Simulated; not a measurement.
# MoRu (P-6m2): notebook

The runs below take MoRu through relaxation of cell and atoms, with r2SCAN.

Everything below comes from runs of the program. Logs are shortened: lines on timing, memory, paths and dates and some standing lists are left out, and cuts for length are marked.

## (1) The structure

Symmetry: P-6m2, No. 187, hexagonal system. Conventional cell: a = 2.777 Å, b = 2.777 Å, c = 4.464 Å, α = 90.00°, β = 90.00°, γ = 120.00°. Around Ru (site symmetry -6m2) lie 6 Mo at 2.75 Å and 6 Ru at 2.78 Å. Mo (site symmetry -6m2) is surrounded by 6 Ru at 2.75 Å and 6 Mo at 2.78 Å.

The cell comes from a database or a generator and needn't be the stable form of this composition.

## (2) Relaxation of cell and atoms, r2SCAN

Input file input.yaml:

```yaml
crystal:
  lattice:
    - [2.777414796, 0.0, 0.0]
    - [-1.388707398, 2.4053117702, 0.0]
    - [0.0, 0.0, 4.463707]
  atoms:
    - { symbol: Ru, position: [0.3333333333, 0.6666666667, 0.5] }
    - { symbol: Mo, position: [0.6666666667, 0.3333333333, 0.0] }
hamiltonian:
  xc: r2scan
  pseudopotentials: { kind: paw }
kpoints:
  mp_grid: { grid: [11, 11, 6] }
scf:
  occupations: { method: fermi_dirac, width: 0.05 }
output:
  forces: true
  stress: true
  eigenvalues: true
relax:
  f_tol: 0.01
  max_steps: 40
  cell: { stress_tol: 0.05 }
```

Potentials or basis: built-in PAW.

Started as:

```sh
$ dft run input.yaml --threads 2 --pin off --max-ram 5632MiB --backend cpu --events-out ev --progress --plain --runs-dir out
```

The program printed:

```text
Warning: RAYON_NUM_THREADS=2 ignored (pool sized by the plan → 2); use --threads N
Engine: dft, aarch64-unknown-linux-gnu
Pseudopotentials: kind: paw
Pseudopotential: Ru, paw, valence charge 16, recommended cutoff 500 eV (meta_gga), Ru.paw
Pseudopotential: Mo, paw, valence charge 14, recommended cutoff 500 eV (meta_gga), Mo.paw
Functional definition: r2SCAN
  parameter k0 = 0.174
  parameter k1 = 0.065
  parameter a1 = 4.9479
  exchange = r2scan_x(k0 = k0, k1 = k1, a1 = a1)
  correlation = r2scan_c
Crystal: 2 atoms, lattice volume = 29.820 Å³
Basis set: ecut = 500 eV, 725 PW (Γ), exchange–correlation on 96×96×144 points (64 copies of the dense FFT grid, shifted against one another)
Bands: 19, of which v1, the nominal top of the filled ones, is band 15 counted from 1 (14 counted from 0)
Symmetry: 12 space group operations
Space group: P-6m2 (ITA 187), of the structure as read, at distance tolerance 3.1e-5 Å
k-points: 64 of 726 (time reversal used)
Non-local potential: Ru, projectors of the file, l = 0: 3, l = 1: 2, l = 2: 2, l = 3: 1
Non-local potential: Mo, projectors of the file, l = 0: 3, l = 1: 2, l = 2: 2, l = 3: 1
PAW form: soft (Blöchl's): semilocal exchange-correlation on the pseudo side does not see the compensation charge
PAW frozen core: Ru, regenerated for the run's functional (the file was generated under x = pbe(κ = 0.804, μ = 0.2195149727645171), c = pbe(β = 0.06672455060314922))
PAW frozen core: Mo, regenerated for the run's functional (the file was generated under x = pbe(κ = 0.804, μ = 0.2195149727645171), c = pbe(β = 0.06672455060314922))
PAW one-centre angular grid: Ru, 590 points (default); XC on 160 Gauss nodes
PAW one-centre angular grid: Mo, 590 points (default); XC on 160 Gauss nodes
Initial density: superposition of atomic densities (neutral atoms: chi_scale 0, normalization atom), corrected by the library's trained network
Initial wavefunctions: pseudopotential atomic-orbital guess
Functional: x = r2scan, c = r2scan; τ floored in thin density (d = 2e-4 eV/Å³)
SCF iter   1: F=—  HF=-10858.091327 eV  |F-HF|=—  |Δ(HF+E_count)|=         —  Δρ=1.61e-2  dr2=9.87e-2  dr2_τ=2.39e-2  ethr=1.77e-3  ⟨swp⟩=5.5  Hψ=5367  notcnv=0
preconditioner: auto → none  [metal: Δε(μ)=0.027 eV  Ē_g=5.206 eV  σ=0.050 eV  W_gap=0.13  n_scr=8 (ndim 8)  ℏωp=25.4 eV  f_vac=0.000  D(μ)=2.28/eV (n_scr^D=22)  sad-step TF]
SCF iter   2: F=—  HF=-10858.100300 eV  |F-HF|=—  |Δ(HF+E_count)|=   8.97e-3  Δρ=1.01e-2  dr2=4.00e-2  dr2_τ=8.61e-3  ethr=3.29e-4  ⟨swp⟩=2.0  Hψ=1956  notcnv=0  defer=1
SCF iter   3: F=—  HF=-10858.105742 eV  |F-HF|=—  |Δ(HF+E_count)|=   5.44e-3  Δρ=1.05e-2  dr2=8.22e-2  dr2_τ=3.88e-3  ethr=1.33e-4  ⟨swp⟩=2.0  Hψ=1866  notcnv=0  defer=1
SCF iter   4: F=—  HF=-10858.100504 eV  |F-HF|=—  |Δ(HF+E_count)|=   5.24e-3  Δρ=2.10e-3  dr2=9.26e-4  dr2_τ=8.11e-5  ethr=1.33e-4  ⟨swp⟩=2.0  Hψ=1601  notcnv=0  defer=1
SCF iter   5: F=—  HF=-10858.100837 eV  |F-HF|=—  |Δ(HF+E_count)|=   3.33e-4  Δρ=3.91e-4  dr2=2.39e-5  dr2_τ=3.29e-6  ethr=3.09e-6  ⟨swp⟩=2.4  Hψ=2079  notcnv=0  defer=1
SCF iter   6: F=—  HF=-10858.100865 eV  |F-HF|=—  |Δ(HF+E_count)|=   2.79e-5  Δρ=1.50e-4  dr2=6.87e-6  dr2_τ=5.54e-7  ethr=7.95e-8  ⟨swp⟩=2.3  Hψ=2054  notcnv=0  defer=1
SCF iter   7: F=—  HF=-10858.100867 eV  |F-HF|=—  |Δ(HF+E_count)|=   2.02e-6  Δρ=2.84e-5  dr2=4.42e-7  dr2_τ=5.28e-8  ethr=2.29e-8  ⟨swp⟩=2.0  Hψ=1681  notcnv=0  defer=1
SCF iter   8: F=-10858.100867 eV  HF=-10858.100867 eV  |F-HF|=1.92e-8  |Δ(HF+E_count)|=   4.04e-8  Δρ=7.57e-6  dr2=2.69e-8  dr2_τ=1.56e-9  ethr=3.33e-10  ⟨swp⟩=4.1  Hψ=4309  notcnv=0
SCF 1 converged in 8 iterations: F = -10858.100867 eV  dr2 = 2.69e-8
relax step   1: F+E_penalty+E_count = -10858.10086696 eV  Δ(F+E_penalty+E_count) = +0.000e0 eV  max|allowed force component| = 2.197e-17 eV/Å  Δτ_max = 0.0000 Å  P = -7.069 GPa  Ω = 29.820 Å³  (8 SCF iters, dr2 threshold 1.00e-7 eV, accepted)
Crystal: 2 atoms, lattice volume = 27.824 Å³
Basis set: ecut = 500 eV, 699 PW (Γ), exchange–correlation on 96×96×144 points (64 copies of the dense FFT grid, shifted against one another)
Initial density: handed on by an earlier stage of this run
Initial wavefunctions: those handed on with the density
iter 1 solved again at ethr=2.37e-4 eV; its pass at ethr=3.10e-3 eV (dr2=7.12e-2 eV) is discarded
[... 32 lines left out ...]
Crystal: 2 atoms, lattice volume = 29.073 Å³
iter 1 solved again at ethr=1.86e-7 eV; its pass at ethr=3.10e-3 eV (dr2=5.58e-5 eV) is discarded
SCF iter   1: F=—  HF=-10858.118585 eV  |F-HF|=—  |Δ(HF+E_count)|=         —  Δρ=3.34e-4  dr2=5.66e-5  dr2_τ=1.89e-4  ethr=1.86e-7  ⟨swp⟩=2.0  Hψ=6379  notcnv=0
preconditioner: auto → none  [metal: Δε(μ)=0.020 eV  Ē_g=5.329 eV  σ=0.050 eV  W_gap=0.10  n_scr=8 (ndim 8)  ℏωp=25.8 eV  f_vac=0.000  D(μ)=2.32/eV (n_scr^D=22)]
SCF iter   2: F=—  HF=-10858.118913 eV  |F-HF|=—  |Δ(HF+E_count)|=   3.28e-4  Δρ=1.31e-3  dr2=1.28e-3  dr2_τ=6.84e-5  ethr=1.86e-7  ⟨swp⟩=2.0  Hψ=2178  notcnv=0  recentre
SCF iter   3: F=—  HF=-10858.118811 eV  |F-HF|=—  |Δ(HF+E_count)|=   1.03e-4  Δρ=8.97e-5  dr2=9.28e-7  dr2_τ=2.75e-7  ethr=1.86e-7  ⟨swp⟩=2.0  Hψ=1686  notcnv=0
SCF iter   4: F=—  HF=-10858.118811 eV  |F-HF|=—  |Δ(HF+E_count)|=   3.86e-7  Δρ=5.81e-5  dr2=3.35e-7  dr2_τ=8.83e-8  ethr=6.67e-10  ⟨swp⟩=5.2  Hψ=5404  notcnv=0
SCF iter   5: F=-10858.118811 eV  HF=-10858.118811 eV  |F-HF|=5.88e-8  |Δ(HF+E_count)|=   4.51e-7  Δρ=1.59e-5  dr2=8.53e-8  dr2_τ=7.72e-9  ethr=6.67e-10  ⟨swp⟩=4.3  Hψ=4659  notcnv=0
SCF 4 converged in 5 iterations: F = -10858.118811 eV  dr2 = 8.53e-8
relax step   4: F+E_penalty+E_count = -10858.11881131 eV  Δ(F+E_penalty+E_count) = -1.478e-4 eV  max|allowed force component| = 6.939e-18 eV/Å  Δτ_max = 0.0000 Å  P = +0.035 GPa  Ω = 29.073 Å³  energy of the carried Pulay correction = +4.449e-4 eV  (5 SCF iters, dr2 threshold 2.00e-7 eV, accepted)
Initial wavefunctions: pseudopotential atomic-orbital guess (no wavefunctions were taken with the density)
iter 1 solved again at ethr=4.27e-8 eV; its pass at ethr=3.10e-3 eV (dr2=1.28e-5 eV) is discarded
SCF iter   1: F=—  HF=-10858.118397 eV  |F-HF|=—  |Δ(HF+E_count)|=         —  Δρ=8.19e-5  dr2=2.86e-7  dr2_τ=2.58e-6  ethr=4.27e-8  ⟨swp⟩=3.3  Hψ=8836  notcnv=0
preconditioner: auto → none  [metal: Δε(μ)=0.020 eV  Ē_g=5.328 eV  σ=0.050 eV  W_gap=0.10  n_scr=8 (ndim 8)  ℏωp=25.8 eV  f_vac=0.000  D(μ)=2.32/eV (n_scr^D=22)]
SCF iter   2: F=—  HF=-10858.118398 eV  |F-HF|=—  |Δ(HF+E_count)|=   2.14e-7  Δρ=5.10e-5  dr2=8.35e-7  dr2_τ=9.49e-8  ethr=9.55e-10  ⟨swp⟩=2.1  Hψ=1747  notcnv=0
SCF iter   3: F=—  HF=-10858.118398 eV  |F-HF|=—  |Δ(HF+E_count)|=   2.87e-7  Δρ=7.66e-5  dr2=3.97e-6  dr2_τ=2.39e-7  ethr=9.55e-10  ⟨swp⟩=2.3  Hψ=1862  notcnv=0  recentre
SCF iter   4: F=—  HF=-10858.118398 eV  |F-HF|=—  |Δ(HF+E_count)|=   2.72e-7  Δρ=3.34e-6  dr2=2.19e-9  dr2_τ=5.01e-10  ethr=9.55e-10  ⟨swp⟩=2.0  Hψ=1670  notcnv=0
SCF iter   5: F=—  HF=-10858.118398 eV  |F-HF|=—  |Δ(HF+E_count)|=  8.62e-10  Δρ=1.33e-6  dr2=8.71e-11  dr2_τ=1.69e-10  ethr=7.31e-12  ⟨swp⟩=2.0  Hψ=2075  notcnv=0
SCF iter   6: F=—  HF=-10858.118398 eV  |F-HF|=—  |Δ(HF+E_count)|=  2.07e-10  Δρ=4.96e-7  dr2=2.09e-11  dr2_τ=1.33e-11  ethr=1.00e-12  ⟨swp⟩=6.0  Hψ=5702  notcnv=0
SCF iter   7: F=-10858.118398 eV  HF=-10858.118398 eV  |F-HF|=3.64e-12  |Δ(HF+E_count)|=  3.64e-11  Δρ=7.82e-8  dr2=1.53e-12  dr2_τ=2.75e-13  ethr=1.00e-12  ⟨swp⟩=5.2  Hψ=5171  notcnv=0
SCF 5 converged in 7 iterations: F = -10858.118398 eV  dr2 = 1.53e-12
relax step   5: F+E_penalty+E_count = -10858.11839771 eV  Δ(F+E_penalty+E_count) = +4.136e-4 eV  max|allowed force component| = 6.939e-18 eV/Å  Δτ_max = 0.0000 Å  P = +0.023 GPa  Ω = 29.073 Å³  stress off target by 3.66e-2 GPa  SCF on the basis re-selected at this cell (its energy is not comparable with the rows above)  (7 SCF iters)
basis re-selected at this cell: Δ(F+E_penalty+E_count) = +4.136e-4 eV, ΔP = -0.012 GPa vs the last step (what re-selecting the basis moved, of the pressure what is left beyond the Pulay correction that the steps carried, after the strain that the cell walked since its last selection, with what the two solves' SCF thresholds leave and, on support functions, any second-order correction that the steps lacked; it is no measure of the basis error at this ecutwfc). This SCF's stress stands 3.66e-2 GPa from its target on what of the cell is left free (relax.cell.stress_tol is 5.00e-2 GPa) and its largest allowed force component is 6.94e-18 eV/Å (relax.f_tol is 1.00e-2 eV/Å): within both
SCF converged after 7 iterations
Free energy (F): -10858.118398 eV
Harris-Foulkes:  -10858.118398 eV  (|F-HF|=3.64e-12)
Internal energy: -10858.100414 eV  (E = F + TS)
E sigma→0 (E₀):  -10858.109406 eV
Entropy (-TS):   -0.017983 eV (-8.992 meV/atom)
Fermi energy:    21.829114 eV
--- Per-component energies (eV) ---
  E_band       = -136.019648
  E_kinetic    = 955.555947
  E_local      = -2081.647082  (includes V_loc(G=0)·N_el)
  E_nonlocal   = 485.803513
  E_hartree    = 682.732784
  E_xc         = -362.949819
  E_vxc        = -523.750043  (∫ρ·V_xc dr)
  E_paw        = -6696.398468  (= ΣΔE_a)
  E_vpaw       = -373.406119  (= ΣTr[D̂ρ^β])
  E_aug_tail   = 0.000097  (compensation charges beyond the density's cutoff)
  E_vtau       = 35.958432  (kinetic-family band-sum trace: ∫τ·v_τ [+ j·A + Jᵃ·Aᵃ] dr)
  E_ewald      = -3840.665227
  E_core_change = -0.532159  (= ΣΔE_core)
  E_smearing   = -0.017983  (= −TS)
  E_closure    = 0.000000  (closes the sum)
  Σ components = -10858.118398   (vs F -10858.118398, Δ=0.00e0)
--- Forces (eV/Å), atoms counted from 1 ---
  atom   1  Ru    -0.00000000     0.00000000     0.00000000
  atom   2  Mo    -0.00000000     0.00000000     0.00000000
  max |Σ_I F_I| component: 4.39e-17 eV/Å
--- Stress (GPa, compression-positive) ---
        0.036568       0.000000       0.000000
        0.000000       0.036568       0.000000
        0.000000       0.000000      -0.004317
  P = ⅓ Tr σ = 0.0229 GPa (0.229 kbar)
--- Band table (eV; the first three rows and the last of 64) ---
  k-point 0: bands = ["-52.7992", "-40.8472", "-22.0439", "-21.6701", "-21.6701", "-14.1867", "-13.4384", "-13.4384", "14.2917", "16.2927", "19.9301", "19.9301", "20.4165", "21.4058", "21.4058", "21.5064", "21.5064", "23.6153", "24.9977"]
  k-point 1: bands = ["-52.7990", "-40.8482", "-22.0317", "-21.6699", "-21.6699", "-14.2096", "-13.4388", "-13.4388", "14.6072", "16.3878", "19.8435", "19.8435", "20.2384", "20.9911", "20.9911", "22.0798", "22.0798", "22.7722", "25.0156"]
  k-point 2: bands = ["-52.7987", "-40.8502", "-22.0074", "-21.6696", "-21.6696", "-14.2555", "-13.4397", "-13.4397", "15.4319", "16.5597", "19.7387", "19.7387", "19.8296", "20.6025", "20.6025", "21.1967", "22.8162", "22.8162", "24.9426"]
  k-point 63: bands = ["-52.6960", "-40.6039", "-22.2007", "-22.0683", "-21.9063", "-14.4770", "-14.2255", "-14.0062", "17.6811", "17.6900", "18.5150", "18.6724", "19.6519", "20.4126", "21.8559", "22.1513", "24.1945", "25.1980", "30.0379"]
--- Relaxed structure (4 steps of the walk, 3 accepted, 1 SCFs on fresh bases) ---
  F+E_penalty+E_count = -10858.11839771 eV   max|allowed force component| = 6.939e-18 eV/Å   (the final SCF, on the basis selected at the relaxed cell)
  cell:  # Å, volume = 29.0726 Å³
    - [2.758968099720844, 7.359822579181347e-33, -2.29994455599417e-34]
    - [-1.379484049860422, 2.389336462589129, -8.289778607038905e-19]
    - [-3.696343314996263e-34, -1.538392787798379e-18, 4.410213844827328]
  atoms:
    - { symbol: Ru, position: [0.3333333333333333, 0.6666666666666666, 0.49999999999999994] }
    - { symbol: Mo, position: [0.6666666666666666, 0.3333333333333333, -4.453712996395483e-34] }
```

Wall time 32 s (2 threads of Arm Neoverse V1, shared host); peak memory 0.45 GiB.

What came out:

| Property | Result |
| --- | --- |
| Free energy | -10858.1184 eV |
| Relaxed volume | 14.54 Å³/atom |
| Relaxed cell | a = 2.759 Å, b = 2.759 Å, c = 4.410 Å, α = 90.00°, β = 90.00°, γ = 120.00° |
| Space group after relaxing (to 0.05 Å) | P-6m2 (No. 187) |
| Energy gained by relaxing | 8.8 meV/atom |
| Ionic steps | 4 |
| Pressure after relaxing | 0.0 GPa |
| Band gap on the k mesh | none (metal or under the smearing width) |

The path:
| step | energy change (eV) | largest force (eV/Å) | volume (Å³) |
| --- | --- | --- | --- |
| 1 | 0.0000 | 0.0000 | 29.82 |
| 2 | -0.0178 | 0.0000 | 29.13 |
| 3 | -0.0179 | 0.0000 | 29.07 |
| 4 | -0.0175 | 0.0000 | 29.07 |

Final structure:
```
Ru Mo
1.0
     2.75897    0.00000    0.00000
    -1.37948    2.38934    0.00000
     0.00000    0.00000    4.41021
Ru Mo
1 1
Direct
  0.33333 0.66667 0.50000
  0.66667 0.33333 0.00000
```

Caveat: the plane-wave basis is chosen anew once the cell has moved, so the energies of steps on either side of that aren't comparable; the PAW data sets come from PBE, with cores solved anew for the run's functional, which leaves a small shift of forces and pressure.

[end of part 1 of 2]
